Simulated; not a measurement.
# Nb3Sb: which structure is lowest, part 4 of 4

2 trial structures of Nb3Sb are relaxed, then compared.

DFT PBE, scalar-relativistic, plane waves, PAW. The steps go on from the part before.

### 8 Full relaxation (candidate B)

Contents of input.yaml:

```yaml
crystal:
  lattice:
    - [4.2177477057, 0.0, 0.0]
    - [0.0, 4.2177477057, 0.0]
    - [0.0, 0.0, 4.2177477057]
  atoms:
    - { symbol: Nb, position: [0.0, 0.5, 0.5] }
    - { symbol: Nb, position: [0.5, 0.0, 0.5] }
    - { symbol: Nb, position: [0.5, 0.5, 0.0] }
    - { symbol: Sb, position: [0.0, 0.0, 0.0] }
basis:
  ecutwfc: 420
kpoints:
  mp_grid: { grid: [12, 12, 12] }
hamiltonian:
  xc: pbe
scf:
  occupations: { method: gaussian, width: 0.1 }
output:
  forces: true
  stress: true
  eigenvalues: true
  write_density: true
  write_potential: true
  elf: true
  volumetric_format: npy
relax:
  adjacent_minimum: "off"
  f_tol: 0.01
  max_steps: 80
  cell: { stress_tol: 0.05 }
```

The run is started by

```sh
dft run input.yaml --threads 1 --pin off --max-ram 2560MiB --backend cpu --events-out ev --progress --plain --runs-dir out
```

Standard output:

```text
Warning: RAYON_NUM_THREADS=1 ignored (pool sized by the plan → 1); use --threads N
Engine: dft, aarch64-unknown-linux-gnu
Pseudopotentials: kind: paw
Pseudopotential: Nb, paw, valence charge 13, recommended cutoff 420 eV (normal), Nb.paw
Pseudopotential: Sb, paw, valence charge 15, recommended cutoff 420 eV (normal), Sb.paw
Functional definition: PBE
  parameter kappa = 0.804
  parameter beta = 0.06672455060314922
  exchange = pbe_x(kappa = kappa, mu = beta*pi^2/3)
  correlation = pbe_c(beta = beta)
Crystal: 4 atoms, lattice volume = 75.031 Å³
Basis set: ecut = 420 eV, 1419 PW (Γ), exchange–correlation on 60×60×60 points (8 copies of the dense FFT grid, shifted against one another)
Bands: 33, of which v1, the nominal top of the filled ones, is band 27 counted from 1 (26 counted from 0)
Symmetry: 48 space group operations
Space group: Pm-3m (ITA 221), of the structure as read, at distance tolerance 4.2e-5 Å
k-points: 84 of 1728
Non-local potential: Nb, projectors of the file, l = 0: 3, l = 1: 2, l = 2: 2, l = 3: 1
Non-local potential: Sb, projectors of the file, l = 0: 2, l = 1: 2, l = 2: 2, l = 3: 2
PAW form: soft (Blöchl's): semilocal exchange-correlation on the pseudo side does not see the compensation charge
PAW one-centre angular grid: Nb, 590 points (default); XC on 64 Gauss nodes
PAW one-centre angular grid: Sb, 590 points (default); XC on 64 Gauss nodes
Initial density: superposition of atomic densities (neutral atoms: chi_scale 0, normalization atom), corrected by the library's trained network
Initial wavefunctions: pseudopotential atomic-orbital guess
Functional: x = pbe(κ = 0.804, μ = 0.2195149727645171), c = pbe(β = 0.06672455060314922)
SCF iter   1: F=—  HF=-20141.934119 eV  |F-HF|=—  |Δ(HF+E_count)|=         —  Δρ=3.82e-3  dr2=4.12e-3  ethr=1.77e-3  ⟨swp⟩=5.8  Hψ=11783  notcnv=0
preconditioner: auto → Kerker (q_TF=auto, 2.583 Å⁻¹)  [metal: Δε(μ)=0.027 eV  Ē_g=4.895 eV  σ=0.100 eV  W_gap=0.15  n_scr=26 (ndim 8)  ℏωp=19.2 eV  f_vac=0.000  D(μ)=1.02/eV (n_scr^D=6)]
SCF iter   2: F=—  HF=-20141.934221 eV  |F-HF|=—  |Δ(HF+E_count)|=   1.02e-4  Δρ=2.29e-3  dr2=1.60e-3  ethr=7.62e-6  ⟨swp⟩=1.4  Hψ=3516  notcnv=0
SCF iter   3: F=—  HF=-20141.934602 eV  |F-HF|=—  |Δ(HF+E_count)|=   3.82e-4  Δρ=1.82e-4  dr2=1.59e-5  ethr=2.95e-6  ⟨swp⟩=1.2  Hψ=2682  notcnv=0
SCF iter   4: F=—  HF=-20141.934593 eV  |F-HF|=—  |Δ(HF+E_count)|=   9.59e-6  Δρ=4.35e-5  dr2=7.96e-7  ethr=2.94e-8  ⟨swp⟩=2.0  Hψ=3901  notcnv=0
SCF iter   5: F=—  HF=-20141.934593 eV  |F-HF|=—  |Δ(HF+E_count)|=   4.41e-8  Δρ=1.28e-5  dr2=1.21e-7  ethr=1.47e-9  ⟨swp⟩=2.0  Hψ=3577  notcnv=0
SCF iter   6: F=-20141.934593 eV  HF=-20141.934593 eV  |F-HF|=6.48e-9  |Δ(HF+E_count)|=   7.17e-9  Δρ=3.85e-6  dr2=1.38e-8  ethr=1.85e-10  ⟨swp⟩=10.0  Hψ=16077  notcnv=0
SCF 1 converged in 6 iterations: F = -20141.934593 eV  dr2 = 1.38e-8
relax step   1: F+E_penalty+E_count = -20141.93459254 eV  Δ(F+E_penalty+E_count) = +0.000e0 eV  max|allowed force component| = 3.386e-29 eV/Å  Δτ_max = 0.0000 Å  P = -0.516 GPa  Ω = 75.031 Å³  (6 SCF iters, dr2 threshold 1.00e-7 eV, accepted)
Crystal: 4 atoms, lattice volume = 74.155 Å³
Initial density: handed on by an earlier stage of this run
Initial wavefunctions: those handed on with the density
iter 1 solved again at ethr=3.73e-7 eV; its pass at ethr=3.10e-3 eV (dr2=2.02e-4 eV) is discarded
SCF iter   1: F=—  HF=-20141.932358 eV  |F-HF|=—  |Δ(HF+E_count)|=         —  Δρ=5.67e-4  dr2=3.51e-4  ethr=3.73e-7  ⟨swp⟩=2.8  Hψ=15324  notcnv=0
eigensolver tolerance schedule calibrated: the retry pair's looser diagonalisation under-reported the residual by θ = 0.43 (0.11/decade); ethr = c·dr2/N_el runs at the constant in force after the calibration composes with the one it found (an armed cap, an earlier calibration), c = 8.5e-2
preconditioner: auto → Kerker (q_TF=auto, 2.588 Å⁻¹)  [metal: Δε(μ)=0.021 eV  Ē_g=4.940 eV  σ=0.100 eV  W_gap=0.12  n_scr=18 (ndim 8)  ℏωp=19.3 eV  f_vac=0.000  D(μ)=1.01/eV (n_scr^D=6)]
SCF iter   2: F=—  HF=-20141.932314 eV  |F-HF|=—  |Δ(HF+E_count)|=   4.35e-5  Δρ=3.45e-4  dr2=1.37e-4  ethr=3.73e-7  ⟨swp⟩=2.0  Hψ=3100  notcnv=0
SCF iter   3: F=—  HF=-20141.932290 eV  |F-HF|=—  |Δ(HF+E_count)|=   2.45e-5  Δρ=5.21e-5  dr2=3.95e-6  ethr=2.15e-7  ⟨swp⟩=2.0  Hψ=3589  notcnv=0
iter 4 did not close the SCF: its close was put off for the readings that it lacked (scf_convergence_deferred on its scf_iter line)
SCF iter   4: F=-20141.932289 eV  HF=-20141.932289 eV  |F-HF|=8.48e-8  |Δ(HF+E_count)|=   1.09e-6  Δρ=1.12e-5  dr2=1.15e-7  ethr=6.22e-9  ⟨swp⟩=3.0  Hψ=4867  notcnv=0
iter 5 did not close the SCF: its close was put off for the readings that it lacked (scf_convergence_deferred on its scf_iter line)
SCF iter   5: F=-20141.932289 eV  HF=-20141.932289 eV  |F-HF|=4.01e-9  |Δ(HF+E_count)|=   4.58e-8  Δρ=3.31e-6  dr2=1.06e-8  ethr=1.82e-10  ⟨swp⟩=2.0  Hψ=4035  notcnv=0
SCF iter   6: F=-20141.932289 eV  HF=-20141.932289 eV  |F-HF|=1.46e-10  |Δ(HF+E_count)|=   1.23e-9  Δρ=8.21e-7  dr2=5.15e-10  ethr=1.67e-11  ⟨swp⟩=5.5  Hψ=14096  notcnv=0
SCF 2 converged in 6 iterations: F = -20141.932289 eV  dr2 = 5.15e-10
relax step   2: F+E_penalty+E_count = -20141.93228873 eV  Δ(F+E_penalty+E_count) = +2.304e-3 eV  max|allowed force component| = 7.428e-30 eV/Å  Δτ_max = 0.0000 Å  P = +1.461 GPa  Ω = 74.155 Å³  energy of the carried Pulay correction = +2.213e-4 eV  (6 SCF iters, dr2 threshold 4.00e-7 eV, rejected (line search))
Crystal: 4 atoms, lattice volume = 74.800 Å³
iter 1 solved again at ethr=2.42e-7 eV; its pass at ethr=3.10e-3 eV (dr2=1.31e-4 eV) is discarded
SCF iter   1: F=—  HF=-20141.935072 eV  |F-HF|=—  |Δ(HF+E_count)|=         —  Δρ=4.20e-4  dr2=1.96e-4  ethr=2.42e-7  ⟨swp⟩=2.7  Hψ=14420  notcnv=0
preconditioner: auto → Kerker (q_TF=auto, 2.584 Å⁻¹)  [metal: Δε(μ)=0.023 eV  Ē_g=4.908 eV  σ=0.100 eV  W_gap=0.13  n_scr=26 (ndim 8)  ℏωp=19.2 eV  f_vac=0.000  D(μ)=1.02/eV (n_scr^D=6)]
SCF iter   2: F=—  HF=-20141.935055 eV  |F-HF|=—  |Δ(HF+E_count)|=   1.68e-5  Δρ=2.56e-4  dr2=7.69e-5  ethr=2.42e-7  ⟨swp⟩=2.0  Hψ=3008  notcnv=0
SCF iter   3: F=—  HF=-20141.935030 eV  |F-HF|=—  |Δ(HF+E_count)|=   2.53e-5  Δρ=3.82e-5  dr2=2.05e-6  ethr=1.42e-7  ⟨swp⟩=2.0  Hψ=3583  notcnv=0
SCF iter   4: F=—  HF=-20141.935029 eV  |F-HF|=—  |Δ(HF+E_count)|=   5.29e-7  Δρ=7.70e-6  dr2=6.01e-8  ethr=3.80e-9  ⟨swp⟩=2.1  Hψ=3785  notcnv=0
SCF iter   5: F=—  HF=-20141.935029 eV  |F-HF|=—  |Δ(HF+E_count)|=   2.06e-8  Δρ=2.48e-6  dr2=6.05e-9  ethr=1.11e-10  ⟨swp⟩=2.1  Hψ=4252  notcnv=0
SCF iter   6: F=—  HF=-20141.935029 eV  |F-HF|=—  |Δ(HF+E_count)|=  7.60e-10  Δρ=6.41e-7  dr2=3.17e-10  ethr=1.12e-11  ⟨swp⟩=2.0  Hψ=3468  notcnv=0
SCF iter   7: F=-20141.935029 eV  HF=-20141.935029 eV  |F-HF|=0.00e0  |Δ(HF+E_count)|=  2.55e-11  Δρ=6.46e-8  dr2=1.96e-12  ethr=1.00e-12  ⟨swp⟩=6.0  Hψ=11573  notcnv=0
the search or the solves at the SCF's close seem to have found levels that the self-consistency loop had missed (the run counts 1). By its estimate they hold under 1e-12 electrons; where the run keeps them, the occupations were computed again with them
SCF 3 converged in 7 iterations: F = -20141.935029 eV  dr2 = 1.96e-12
relax step   3: F+E_penalty+E_count = -20141.93502898 eV  Δ(F+E_penalty+E_count) = -4.364e-4 eV  max|allowed force component| = 7.862e-29 eV/Å  Δτ_max = 0.0000 Å  P = -0.007 GPa  Ω = 74.800 Å³  energy of the carried Pulay correction = +5.806e-5 eV  (7 SCF iters, accepted)
Initial wavefunctions: pseudopotential atomic-orbital guess (no wavefunctions were taken with the density)
iter 1 solved again at ethr=5.93e-9 eV; its pass at ethr=3.10e-3 eV (dr2=3.20e-6 eV) is discarded
SCF iter   1: F=—  HF=-20141.934980 eV  |F-HF|=—  |Δ(HF+E_count)|=         —  Δρ=4.82e-6  dr2=2.28e-9  ethr=5.93e-9  ⟨swp⟩=3.8  Hψ=20349  notcnv=0
preconditioner: auto → Kerker (q_TF=auto, 2.584 Å⁻¹)  [metal: Δε(μ)=0.025 eV  Ē_g=4.906 eV  σ=0.100 eV  W_gap=0.14  n_scr=26 (ndim 8)  ℏωp=19.2 eV  f_vac=0.000  D(μ)=1.02/eV (n_scr^D=6)]
SCF iter   2: F=—  HF=-20141.934968 eV  |F-HF|=—  |Δ(HF+E_count)|=   1.20e-5  Δρ=2.64e-6  dr2=6.85e-10  ethr=4.22e-12  ⟨swp⟩=2.3  Hψ=5086  notcnv=0
iter 3 did not close the SCF: its close was put off for the readings that it lacked (scf_convergence_deferred on its scf_iter line)
SCF iter   3: F=-20141.934968 eV  HF=-20141.934968 eV  |F-HF|=1.46e-11  |Δ(HF+E_count)|=  8.77e-10  Δρ=2.10e-7  dr2=8.98e-12  ethr=1.27e-12  ⟨swp⟩=2.0  Hψ=5042  notcnv=0
iter 4 did not close the SCF: its close was put off for the readings that it lacked (scf_convergence_deferred on its scf_iter line)
SCF iter   4: F=-20141.934968 eV  HF=-20141.934968 eV  |F-HF|=1.09e-11  |Δ(HF+E_count)|=    0.00e0  Δρ=8.06e-8  dr2=1.47e-12  ethr=1.00e-12  ⟨swp⟩=1.0  Hψ=2772  notcnv=0
iter 5 did not close the SCF: its close was put off for the readings that it lacked (scf_convergence_deferred on its scf_iter line)
SCF iter   5: F=-20141.934968 eV  HF=-20141.934968 eV  |F-HF|=0.00e0  |Δ(HF+E_count)|=  1.09e-11  Δρ=1.26e-8  dr2=7.17e-14  ethr=1.00e-12  ⟨swp⟩=1.0  Hψ=2772  notcnv=0
iter 6 did not close the SCF: its close was put off for the readings that it lacked (scf_convergence_deferred on its scf_iter line)
SCF iter   6: F=-20141.934968 eV  HF=-20141.934968 eV  |F-HF|=7.28e-12  |Δ(HF+E_count)|=  3.64e-12  Δρ=2.10e-9  dr2=4.76e-15  ethr=1.00e-12  ⟨swp⟩=1.0  Hψ=2772  notcnv=0
SCF iter   7: F=-20141.934968 eV  HF=-20141.934968 eV  |F-HF|=7.28e-12  |Δ(HF+E_count)|=  7.28e-12  Δρ=4.34e-10  dr2=9.80e-17  ethr=1.00e-12  ⟨swp⟩=3.0  Hψ=8496  notcnv=0
SCF 4 converged in 7 iterations: F = -20141.934968 eV  dr2 = 9.80e-17
relax step   4: F+E_penalty+E_count = -20141.93496781 eV  Δ(F+E_penalty+E_count) = +6.118e-5 eV  max|allowed force component| = 7.783e-29 eV/Å  Δτ_max = 0.0000 Å  P = -0.007 GPa  Ω = 74.800 Å³  stress off target by 7.01e-3 GPa  SCF on the basis re-selected at this cell (its energy is not comparable with the rows above)  (7 SCF iters)
basis re-selected at this cell: Δ(F+E_penalty+E_count) = +6.118e-5 eV, ΔP = +0.000 GPa vs the last step (what re-selecting the basis moved, of the pressure what is left beyond the Pulay correction that the steps carried, after the strain that the cell walked since its last selection, with what the two solves' SCF thresholds leave and, on support functions, any second-order correction that the steps lacked; it is no measure of the basis error at this ecutwfc). This SCF's stress stands 7.01e-3 GPa from its target on what of the cell is left free (relax.cell.stress_tol is 5.00e-2 GPa) and its largest allowed force component is 7.78e-29 eV/Å (relax.f_tol is 1.00e-2 eV/Å): within both
SCF converged after 7 iterations
Free energy (F): -20141.934968 eV
Harris-Foulkes:  -20141.934968 eV  (|F-HF|=7.28e-12)
Internal energy: -20141.929881 eV  (E = F + TS)
E sigma→0 (E₀):  -20141.932425 eV
Entropy (-TS):   -0.005086 eV (-1.272 meV/atom)
Fermi energy:    17.854880 eV
--- Per-component energies (eV) ---
  E_band       = -283.354880
  E_kinetic    = 1393.871277
  E_local      = -3303.279184  (includes V_loc(G=0)·N_el)
  E_nonlocal   = 725.785180
  E_hartree    = 1230.576221
  E_xc         = -666.270582
  E_vxc        = -737.044894  (∫ρ·V_xc dr)
  E_paw        = -13799.673703  (= ΣΔE_a)
  E_vpaw       = -823.839723  (= ΣTr[D̂ρ^β])
  E_aug_tail   = 0.000021  (compensation charges beyond the density's cutoff)
  E_ewald      = -5722.939112
  E_smearing   = -0.005086  (= −TS)
  E_closure    = 0.000000  (closes the sum)
  Σ components = -20141.934968   (vs F -20141.934968, Δ=0.00e0)
--- Forces (eV/Å), atoms counted from 1 ---
  atom   1  Nb    -0.00000000     0.00000000    -0.00000000
  atom   2  Nb     0.00000000    -0.00000000    -0.00000000
  atom   3  Nb     0.00000000     0.00000000     0.00000000
  atom   4  Sb     0.00000000    -0.00000000    -0.00000000
  max |Σ_I F_I| component: 1.60e-28 eV/Å
--- Stress (GPa, compression-positive) ---
       -0.007007      -0.000000      -0.000000
        0.000000      -0.007007      -0.000000
       -0.000000      -0.000000      -0.007007
  P = ⅓ Tr σ = -0.0070 GPa (-0.070 kbar)
--- Band table (eV; the first three rows and the last of 84) ---
  k-point 0: bands = ["-37.0986", "-36.9008", "-36.9008", "-13.5036", "-13.5036", "-13.5036", "-13.0679", "-13.0679", "-13.0679", "-12.6548", "-12.6548", "-12.6548", "-11.4953", "-11.4953", "-11.4953", "-11.4886", "-11.4886", "6.1958", "13.2493", "14.4718", "14.4718", "15.0156", "15.0156", "15.0156", "16.0181", "16.0181", "16.0181", "18.8690", "18.8690", "18.8690", "20.5376", "21.0015", "21.0015"]
  k-point 1: bands = ["-37.0957", "-36.9038", "-36.9008", "-13.4966", "-13.4966", "-13.4928", "-13.0717", "-13.0717", "-13.0709", "-12.6699", "-12.6608", "-12.6608", "-11.4953", "-11.4927", "-11.4927", "-11.4880", "-11.4865", "6.2522", "13.3040", "14.2312", "14.5498", "14.9094", "14.9094", "15.0454", "16.0948", "16.0988", "16.0988", "18.7928", "19.0175", "19.0175", "20.7388", "20.9174", "20.9990"]
  k-point 2: bands = ["-37.0870", "-36.9125", "-36.9006", "-13.4765", "-13.4765", "-13.4612", "-13.0828", "-13.0828", "-13.0791", "-12.7132", "-12.6773", "-12.6773", "-11.4952", "-11.4865", "-11.4857", "-11.4857", "-11.4810", "6.4148", "13.3304", "13.7915", "14.6691", "14.6691", "14.7781", "15.1316", "16.2949", "16.3022", "16.3022", "18.5839", "19.3904", "19.3904", "20.5533", "20.9692", "21.2133"]
  k-point 83: bands = ["-36.9653", "-36.9653", "-36.9653", "-13.6505", "-13.5219", "-13.5219", "-13.5219", "-12.7940", "-12.7940", "-12.7940", "-12.6022", "-12.6022", "-11.4958", "-11.4958", "-11.4958", "-11.4781", "-11.4781", "7.2409", "14.3650", "14.3650", "14.3650", "14.4961", "14.4961", "14.4961", "17.3534", "17.3534", "17.3534", "18.7994", "18.7994", "18.7994", "19.1534", "19.5891", "19.5891"]
--- Relaxed structure (3 steps of the walk, 2 accepted, 1 SCFs on fresh bases) ---
  F+E_penalty+E_count = -20141.93496781 eV   max|allowed force component| = 7.783e-29 eV/Å   (the final SCF, on the basis selected at the relaxed cell)
  cell:  # Å, volume = 74.8003 Å³
    - [4.213417803983371, 3.209883240645393e-35, -1.6049416203226965e-35]
    - [-3.209883240645393e-35, 4.213417803983371, 3.209883240645393e-35]
    - [-1.6049416203226965e-35, 3.209883240645393e-35, 4.213417803983371]
  atoms:
    - { symbol: Nb, position: [1.1356243157592978e-47, 0.49999999999999994, 0.49999999999999994] }
    - { symbol: Nb, position: [0.49999999999999994, -5.353547714314668e-48, 0.49999999999999994] }
    - { symbol: Nb, position: [0.49999999999999994, 0.49999999999999994, -9.085061345192135e-48] }
    - { symbol: Sb, position: [-9.246874249248749e-47, 8.706121369175723e-48, 6.489034560876314e-48] }
```

Wall time 59 s (1 thread of Arm Neoverse V1, shared host); peak memory 0.45 GiB.

The steps of the relaxation:

```csv
step,energy from step 1 (eV/cell),largest force component (eV/Å),pressure (GPa),volume (Å³)
1,0.0000,0.0000,-0.52,75.03
2,0.0023,0.0000,1.46,74.16
3,-0.0004,0.0000,-0.01,74.80
4,-0.0004,0.0000,-0.01,74.80
```

Step 1 is the start. Step 4 repeats the geometry before it on a plane-wave basis chosen anew for that cell, so its energy need not be comparable with the rows above. Step 2 was tried and not accepted.

|  | before | after | change |
| --- | --- | --- | --- |
| a (Å) | 4.218 | 4.213 | -0.1 % |
| b (Å) | 4.218 | 4.213 | -0.1 % |
| c (Å) | 4.218 | 4.213 | -0.1 % |
| volume (Å³/atom) | 18.76 | 18.70 | -0.3 % |
| shortest distance (Å) | 2.982 | 2.979 | -0.1 % |
| space group (0.01 Å) | Pm-3m | Pm-3m | same |

Forces and stress were held to the start's 48 operations: a distortion of lower symmetry was not tested.

Density in a lattice plane of the grid's cell (edges 4.21 and 4.21 Å, at 0.000 of the third edge), which holds Nb and Sb.

Ten even steps from ' ' (0.14 e/Å³) to '@' (23.27 e/Å³):
```
##**--..                                  ..--**
----..                                      ..--
....                                          ..
                                                
                                                
                                                
                      ......                    
                  ......::......                
                  ..::::::::::..                
                ....::::..::::....              
                  ..::::::::::..                
                  ......::......                
                      ......                    
                                                
                                                
                                                
....                                          ..
----..                                      ..--
##**--..                                  ..--**
@@%%==::                                  ::==%%
```
Columns run along the first of these edges and rows up along the second, over one cell in 24 and 20 even steps from the bottom left corner. Atoms in the plane (fractional): Nb at (0.50, 0.50), Sb at (1.00, 0.00).

ELF in the same plane.

Ten even steps from '0' (0.00) to '9' (0.76):
```
000134455543334555443100
001234555433333455543210
122345554322222345554322
334455542222222224555443
445555321123332112355554
556553211256765211235565
555432113689998631123455
444321136899899863112344
443322358985358985322334
333322369973037996322333
443322358985358985322334
444321136899899863112344
555432113689998631123455
556553211256765211235565
445555321123332112355554
334455542222222224555443
122345554322222345554322
001234555433333455543210
000134455543334555443100
000123455544344555432100
```
Columns run along the first of these edges and rows up along the second, over one cell in 24 and 20 even steps from the bottom left corner. Atoms in the plane (fractional): Nb at (0.50, 0.50), Sb at (1.00, 0.00).

Both are smooth fields of the valence electrons: close to the nuclei they are not physical.

The highest ELF values outside the cores: 0.56 beside Sb, off the lines to its neighbours, 1.4 Å from Sb; 0.56 between the atoms, 2.1 Å from Nb.

### 9 A further run, with the input changed

Contents of input.yaml:

```yaml
crystal:
  lattice:
    - [4.213417804, 0.0, 0.0]
    - [0.0, 4.213417804, 0.0]
    - [0.0, 0.0, 4.213417804]
  atoms:
    - { symbol: Nb, position: [0.0, 0.5, 0.5] }
    - { symbol: Nb, position: [0.5, 0.0, 0.5] }
    - { symbol: Nb, position: [0.5, 0.5, 0.0] }
    - { symbol: Sb, position: [0.0, 0.0, 0.0] }
basis:
  ecutwfc: 420
kpoints:
  mp_grid: { grid: [12, 12, 12] }
hamiltonian:
  xc: pbe
scf:
  occupations: { method: fixed }
  max_iter: 100
output:
  forces: true
  eigenvalues: true
  stress: true
```

The run is started by

```sh
dft run input.yaml --threads 1 --pin off --max-ram 2560MiB --backend cpu --events-out ev --progress --plain --runs-dir out
```

Standard output, shortened:

```text
Warning: RAYON_NUM_THREADS=1 ignored (pool sized by the plan → 1); use --threads N
[...]
Pseudopotentials: kind: paw
Pseudopotential: Nb, paw, valence charge 13, recommended cutoff 420 eV (normal), Nb.paw
Pseudopotential: Sb, paw, valence charge 15, recommended cutoff 420 eV (normal), Sb.paw
Functional definition: PBE
[...]
Crystal: 4 atoms, lattice volume = 74.800 Å³
[...]
--- Forces (eV/Å), atoms counted from 1 ---
  atom   1  Nb     0.00000000     0.00000000     0.00000000
  atom   2  Nb     0.00000000    -0.00000000     0.00000000
  atom   3  Nb     0.00000000     0.00000000    -0.00000000
  atom   4  Sb    -0.00000000    -0.00000000    -0.00000000
[...]
--- Stress (GPa, compression-positive) ---
        0.034197       0.000000       0.000000
        0.000000       0.034197       0.000000
       -0.000000       0.000000       0.034197
  P = ⅓ Tr σ = 0.0342 GPa (0.342 kbar)
--- Band table (eV; the first three rows and the last of 84) ---
[...]
```

Wall time 14 s (1 thread of Arm Neoverse V1, shared host); peak memory 0.42 GiB.

### 10 A look at that input

This run ends as converged, with warnings (band overlap at count, metallic iterate). That alone doesn't make the input a sound one.

In the input, scf.occupations.method is fixed; scf.occupations.width is missing. The risk: fixed occupations where they can't hold. It still converged here, which does not make the setting sound.

The way back: set scf.occupations.method to gaussian and scf.occupations.width to 0.1.

| run | ending | energy change | pressure (GPa) | gap (eV) | force (eV/Å) | cycles | time |
| --- | --- | --- | --- | --- | --- | --- | --- |
| step 8 | converged | 0 | 0.0 | 0.00 | 0.00 | - | 59 s |
| altered | converged | +2.9 meV/atom (σ→0) | 0.0 | 0.00 | 0.00 | 6 | 14 s |

Changing the smearing moves the energy by +2.9 meV/atom (σ→0 values).

### 11 Ranking

The summary covers parts 1 to 4.

Formation energies count from the elements, computed with the same settings in runs not shown here.

| candidate | start | space group at the end | atoms | volume (Å³/atom) | energy above the lowest (meV/atom) | gap on the mesh (eV) | formation energy (eV/atom) |
| --- | --- | --- | --- | --- | --- | --- | --- |
| A | structure reported for this formula (Pm-3n, No. 223) | Pm-3n | 8 | 18.56 | 0.0 | 0.00 | -0.288 |
| B | Cu3Au (L1_2) type (Pm-3m, No. 221) | Pm-3m | 4 | 18.70 | 140.1 | 0.00 | -0.148 |

What this shows: The lowest is A, in Pm-3n; B follows 140 meV/atom higher. The ranking holds among these candidates alone. With -0.29 eV/atom the lowest lies under the elements, which doesn't yet make it stable against other compounds of them. Spin-orbit coupling is left out for Sb.

Counted by bands, a gap of 0.02 eV stays open on the mesh in one run that reads as metallic: the smearing reaches across it.
